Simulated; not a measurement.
# GaPHS (quartet): correlated methods under varied settings

Aim: run GaPHS (quartet) at one geometry under a spread of methods and options, and see what each costs and gives.

Method: the settings change from run to run; program: unnamed code, Gaussian basis.

28 further runs of the same task are left out: 2 for a known fault of the program, 12 that didn't finish, 14 set aside as unsound or not needed.

## Step 1: The geometry

The geometry is a PBE0/def2-TZVP stationary point (not a proven minimum) of the parent state, kept for this charge and spin. No spin-orbit coupling is included. The filled d shell of Ga may be among the frozen orbitals whatever the setting's name suggests; the logs give the count.

4 atoms, charge 0, spin multiplicity 4.

Atoms are counted from 1 here; the program's logs count them from 0.

Bond lengths: P1–Ga2 2.268 Å, P1–H4 1.428 Å, Ga2–S3 2.019 Å. Angles: Ga2–P1–H4 89.2°, P1–Ga2–S3 178.3°.

As a file:

```xyz
4
GaHPS
P     0.00000   -0.39948    1.63024
Ga    0.00001   -0.31982   -0.63634
S     0.00000   -0.30846   -2.65539
H     0.00000    1.02776    1.66149
```

## Step 2: MP2 on UHF/cc-pVDZ

Input file in.yaml:

```yaml
crystal:
  periodic: [false, false, false]
  atoms:
    - {symbol: P, position_ang: [-0.000003, -0.399478, 1.630239]}
    - {symbol: Ga, position_ang: [0.000009, -0.319823, -0.636341]}
    - {symbol: S, position_ang: [-0.000004, -0.308458, -2.655390]}
    - {symbol: H, position_ang: [-0.000002, 1.027759, 1.661492]}
basis:
  gaussian: {orbitals: cc-pVDZ}
magnetization: {spin_polarized: true, initial_magnetization: 3}
correlation: {method: mp2, electrons: valence}
```

Started as:

```console
$ dft run in.yaml --threads 1 --pin off --events-out ev --progress --plain --max-ram 2393MiB
```

The log of the run:

```text
Functional definition: HF
  name "HF"
  cite "Fock, Z. Phys. 61, 126 (1930) doi:10.1007/BF01340294"
  parent pbe
  exchange = exact_x
  correlation = 0
754 factors; integrals over basis functions are off by at most 9.6e-4 eV
mean field evaluation 1: about -72432.2020 eV, gradient 1.5e1 eV
mean field evaluation 2: about -72432.2270 eV, gradient 1.5e1 eV
mean field evaluation 4: about -72434.4691 eV, gradient 2.3e0 eV
mean field evaluation 8: about -72434.5288 eV, gradient 1.3e0 eV
mean field evaluation 16: about -72436.2689 eV, gradient 6.3e-2 eV
mean field evaluation 32: about -72436.2316 eV, gradient 1.9e-1 eV
mean field evaluation 64: about -72435.8281 eV, gradient 2.9e0 eV
mean field evaluation 96: about -72436.2686 eV, gradient 1.8e-1 eV
mean field evaluation 128: about -72434.8249 eV, gradient 8.8e0 eV
mean field evaluation 160: about -72435.6412 eV, gradient 8.3e-2 eV
mean field evaluation 192: about -72434.3421 eV, gradient 1.7e0 eV
mean field -72436.26895438 eV, -2661.9837850068 hartree, gradient 2.4e-6 eV, S^2 3.773439; 13 other end points of the search recorded, 0 dependent functions left out
19 core orbitals not correlated: weight in the atoms' cores, before any rotation towards them, 1.000 or more for the frozen orbitals, at most 0.000 for the correlated occupied ones
reference -72436.26895438 eV, -2661.9837850068 hartree; 14, 11 occupied and 35, 38 virtual orbitals, 754 factors
second order -7.12267742 eV of doubles, -0.00000000 eV of singles
Total energy: -72443.39163180 eV, -2662.2455385740 hartree
```

Wall time 26 s (1 thread of Arm Neoverse N1, shared host); peak memory 0.28 GiB.

From the report: ⟨S²⟩ of the determinant 3.773 (pure quartet: 3.75).

## Step 3: BCCD/6-31G

Changes to in.yaml since step 2:

```diff
@@ -8,4 +8,5 @@
 basis:
-  gaussian: {orbitals: cc-pVDZ}
+  gaussian: {orbitals: 6-31G}
 magnetization: {spin_polarized: true, initial_magnetization: 3}
-correlation: {method: mp2, electrons: valence}
+hamiltonian: {xc: {name: PBE}}
+correlation: {method: bccd, electrons: outside_noble_gas}
```

Launched as before.

The log of the run, shortened:

```text
Functional definition: PBE
  name "PBE"
  cite "Perdew, Burke & Ernzerhof, Phys. Rev. Lett. 77, 3865 (1996) doi:10.1103/PhysRevLett.77.3865"
  parent pbe
[...]
567 factors; integrals over basis functions are off by at most 2.5e-4 eV
[...]
mean field -72486.18082495 eV, -2663.8180124189 hartree, gradient 9.4e-7 eV, S^2 3.753064; 12 other end points of the search recorded, 0 dependent functions left out
24 core orbitals not correlated: weight in the atoms' cores, before any rotation towards them, 0.957 or more for the frozen orbitals, at most 0.033 for the correlated occupied ones
reference -72423.88010757 eV, -2661.5285032842 hartree; 9, 6 occupied and 24, 27 virtual orbitals, 567 factors
second order -3.61419222 eV of doubles, -0.61186056 eV of singles
cycle   1  -4.25205717 eV  change   -2.7e-2 eV  update   1.2e-1
[...]
cycle  25  -4.65855681 eV  change   -5.9e-6 eV  update   1.2e-5
Total energy: -72428.53866438 eV, -2661.6997020893 hartree
```

It took 30 s on 1 thread of Arm Neoverse N1, shared host; peak memory 0.28 GiB.

From the report: ⟨S²⟩ of the determinant 3.753 (pure quartet: 3.75); correlation -4.6586 eV; largest double amplitude 0.08.

## Step 4: CCSD on ROHF/cc-pVDZ

Changes to in.yaml since step 3:

```diff
@@ -8,5 +8,4 @@
 basis:
-  gaussian: {orbitals: 6-31G}
-magnetization: {spin_polarized: true, initial_magnetization: 3}
-hamiltonian: {xc: {name: PBE}}
-correlation: {method: bccd, electrons: outside_noble_gas}
+  gaussian: {orbitals: cc-pVDZ}
+magnetization: {spin_polarized: false, initial_magnetization: 3}
+correlation: {method: ccsd, electrons: outside_noble_gas}
```

Same command.

The log of the run, shortened:

```text
Functional definition: HF
  name "HF"
  cite "Fock, Z. Phys. 61, 126 (1930) doi:10.1007/BF01340294"
  parent pbe
[...]
754 factors; integrals over basis functions are off by at most 9.6e-4 eV
[...]
mean field -72436.03012290 eV, -2661.9750081118 hartree, gradient 3.3e-6 eV, S^2 3.750000; 17 other end points of the search recorded, 0 dependent functions left out
[...]
determinant -72436.03012290 eV, -2661.9750081118 hartree, with singles and doubles -72444.00552380 eV, -2662.2680986892 hartree
determinant -72435.79201896 eV, -2661.9662579535 hartree, with singles and doubles -72443.79458621 eV, -2662.2603468755 hartree
determinant -72435.64272316 eV, -2661.9607714341 hartree, with singles and doubles -72443.67464766 eV, -2662.2559392152 hartree
determinant -72435.45072411 eV, -2661.9537155992 hartree, with singles and doubles -72443.71483264 eV, -2662.2574159859 hartree
[...]
determinant -72436.03012290 eV, -2661.9750081118 hartree, with singles and doubles -72444.00831890 eV, -2662.2682014071 hartree
determinant -72435.79201896 eV, -2661.9662579535 hartree, with singles and doubles -72443.82733578 eV, -2662.2615504000 hartree
determinant -72435.64272316 eV, -2661.9607714341 hartree, with singles and doubles -72443.67955142 eV, -2662.2561194252 hartree
determinant -72435.45072411 eV, -2661.9537155992 hartree, with singles and doubles -72443.80352206 eV, -2662.2606752621 hartree
24 core orbitals not correlated: weight in the atoms' cores, before any rotation towards them, 0.978 or more for the frozen orbitals, at most 0.018 for the correlated occupied ones
reference -72436.03012290 eV, -2661.9750081118 hartree; 9, 6 occupied and 35, 38 virtual orbitals, 754 factors
second order -6.67618665 eV of doubles, -0.14755677 eV of singles
cycle   1  -7.97819852 eV  change   -2.5e-6 eV  update   3.1e-6
Total energy: -72444.00832142 eV, -2662.2682014995 hartree
```

Run time: 2 min. Hardware: 1 thread of Arm Neoverse N1, shared host; peak memory 0.28 GiB.

From the report: correlation -7.9782 eV; T1 0.022; largest double amplitude 0.06.

## Step 5: The runs in one table

```tsv
level	correlated	functions	energy (eV)	time
MP2 on UHF/cc-pVDZ	valence	68	-72443.3916	26 s
BCCD/6-31G (on PBE orbitals)	outside noble gas	57	-72428.5387	30 s
CCSD on ROHF/cc-pVDZ	outside noble gas	68	-72444.0083	2 min
```

## Step 6: Results

| quantity | value |
| --- | --- |
| runs | 3 |
| quickest | MP2 on UHF/cc-pVDZ, 26 s |
| slowest | CCSD on ROHF/cc-pVDZ, 2 min |

Total energies in different bases, with other cores or another treatment of relativity can't be set against each other. CCSD on ROHF/cc-pVDZ took 5 times as long as MP2 on UHF/cc-pVDZ; the jobs differ in more than the method.
